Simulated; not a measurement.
# HBrF (doublet): trial inputs and their diagnosis at distance Br1–H2 along a hydrogen transfer = 2.113 Å

2 inputs are run for HBrF (doublet) as typed; the log has to tell whether the result can be used and what must change.

Program: an electronic-structure code, Gaussian basis. Level of theory: the settings change from run to run. These are calculated values, not measurements.

11 further runs of the same task are left out: 10 that didn't finish, 1 set aside as unsound or not needed.

## (1) What is computed

The geometry derives from fragments relaxed apart (PBE0/def2-TZVP) and kept rigid, so it is no stationary point. A hydrogen atom is moved between rigid fragments. No spin-orbit coupling is included. 

3 atoms, charge 0, spin multiplicity 2.

Atoms are counted from 1 here; the program's logs count them from 0.

Bond lengths: H2–F3 0.900 Å.

## (2) Try 1

Contents of in.yaml:

```yaml
crystal:
  periodic: [false, false, false]
  atoms:
    - {symbol: Br, position_ang: [0.000000, 0.000000, -1.708667]}
    - {symbol: H, position_ang: [0.000000, 0.000000, 0.404333]}
    - {symbol: F, position_ang: [0.000000, 0.000000, 1.304333]}
basis:
  gaussian: {orbitals: 6-31G, point_charges: [{charge: -1.00, position_ang: [4.854, 0.467, 0.179]}]}
magnetization: {spin_polarized: false, initial_magnetization: 1}
correlation: {active_space: {window: {electrons: 3, orbitals: 2}, fixed_orbitals: true, states: [{multiplicity: 2, weights: [1, 1, 1, 1]}]}}
scf: {lower_state_search: off}
```

Run with:

```console
$ dft run in.yaml --threads 1 --pin off --events-out ev --progress --plain --max-ram 2393MiB
```

Output:

```text
Functional definition: HF
  name "HF"
  cite "Fock, Z. Phys. 61, 126 (1930) doi:10.1007/BF01340294"
  parent pbe
  exchange = exact_x
  correlation = 0
these checks for a lower state are left out or cut short: stability, starts, cluster_reference, orbital_swaps, neighbouring_geometries, increment
587 factors; integrals over basis functions are off by at most 1.4e-7 eV
mean field evaluation 1: about -72708.1409 eV, gradient 2.4e1 eV
mean field evaluation 2: about -72708.1419 eV, gradient 2.4e1 eV
mean field evaluation 4: about -72709.3095 eV, gradient 1.4e0 eV
mean field evaluation 8: about -72709.3183 eV, gradient 1.8e-3 eV
mean field -72709.31831848 eV, -2672.0181640581 hartree, gradient 1.2e-6 eV, S^2 0.750000; 0 other end points of the search recorded, 0 dependent functions left out
reference -72709.31831848 eV, -2672.0181640581 hartree; 23, 22 occupied and 17, 18 virtual orbitals, 587 factors
Error: 4 states are sought, and the space of determinants holds 2 states of this symmetry and spin
```

Run time: 0.69 s. Hardware: 1 thread of Intel Xeon Platinum 8259CL at 2.50GHz, shared host.

What is wrong: The run stopped with an error. It says: «4 states are sought, and the space of determinants holds 2 states of this symmetry and spin». Cure: ask for fewer states or enlarge the space.

## (3) Try 2

Contents of in.yaml:

```yaml
crystal:
  periodic: [false, false, false]
  atoms:
    - {symbol: Br, position_ang: [0.000000, 0.000000, -1.708667]}
    - {symbol: H, position_ang: [0.000000, 0.000000, 0.404333]}
    - {symbol: F, position_ang: [0.000000, 0.000000, 1.304333]}
basis:
  gaussian: {orbitals: def2-mTZVP}
magnetization: {spin_polarized: false, initial_magnetization: 1}
correlation: {method: sc_nevpt2, electrons: outside_noble_gas, active_space: {window: {electrons: 3, orbitals: 3}, states: [{multiplicity: 2, weights: [1, 1, 1, 1, 1, 1, 1, 1, 1, 1, 1, 1, 1, 1, 1, 1, 1, 1, 1, 1, 1, 1, 1, 1, 1, 1, 1, 1, 1, 1]}]}}
accuracy: high
scf: {lower_state_search: off}
```

The command is unchanged.

Output:

```text
Functional definition: HF
  name "HF"
  cite "Fock, Z. Phys. 61, 126 (1930) doi:10.1007/BF01340294"
  parent pbe
  exchange = exact_x
  correlation = 0
these checks for a lower state are left out or cut short: stability, starts, cluster_reference, orbital_swaps, neighbouring_geometries, increment
874 factors; integrals over basis functions are off by at most 5.4e-9 eV
mean field evaluation 1: about -72719.5496 eV, gradient 2.7e1 eV
mean field evaluation 2: about -72719.5527 eV, gradient 2.7e1 eV
mean field evaluation 4: about -72720.8493 eV, gradient 1.4e0 eV
mean field evaluation 8: about -72720.8594 eV, gradient 5.7e-5 eV
mean field evaluation 16: about -72720.8594 eV, gradient 1.9e-8 eV
mean field -72720.85936029 eV, -2672.4422895219 hartree, gradient 1.9e-8 eV, S^2 0.750000; 0 other end points of the search recorded, 0 dependent functions left out
reference -72720.85936029 eV, -2672.4422895219 hartree; 23, 22 occupied and 35, 36 virtual orbitals, 874 factors
Error: 30 states are sought, and the space of determinants holds 8 states of this symmetry and spin
```

Run time: 1.8 s. Hardware: 1 thread of Intel Xeon Platinum 8259CL at 2.50GHz, shared host.

Diagnosis: The run stopped with an error. The list of states asked for (weights, spin or count) can't be met. Fix: mend what the message names.

## (4) Summary

| try | level | ended | cause | time |
| --- | --- | --- | --- | --- |
| 1 | CASCI(3,2)/6-31G | stopped by an error | 4 states are sought, and the space of determinants holds 2 states of this symmetry and spin | 0.69 s |
| 2 | NEVPT2(3,3)/def2-mTZVP | stopped by an error | the list of states asked for (weights, spin or count) can't be met | 1.8 s |

2 stopped by an error.
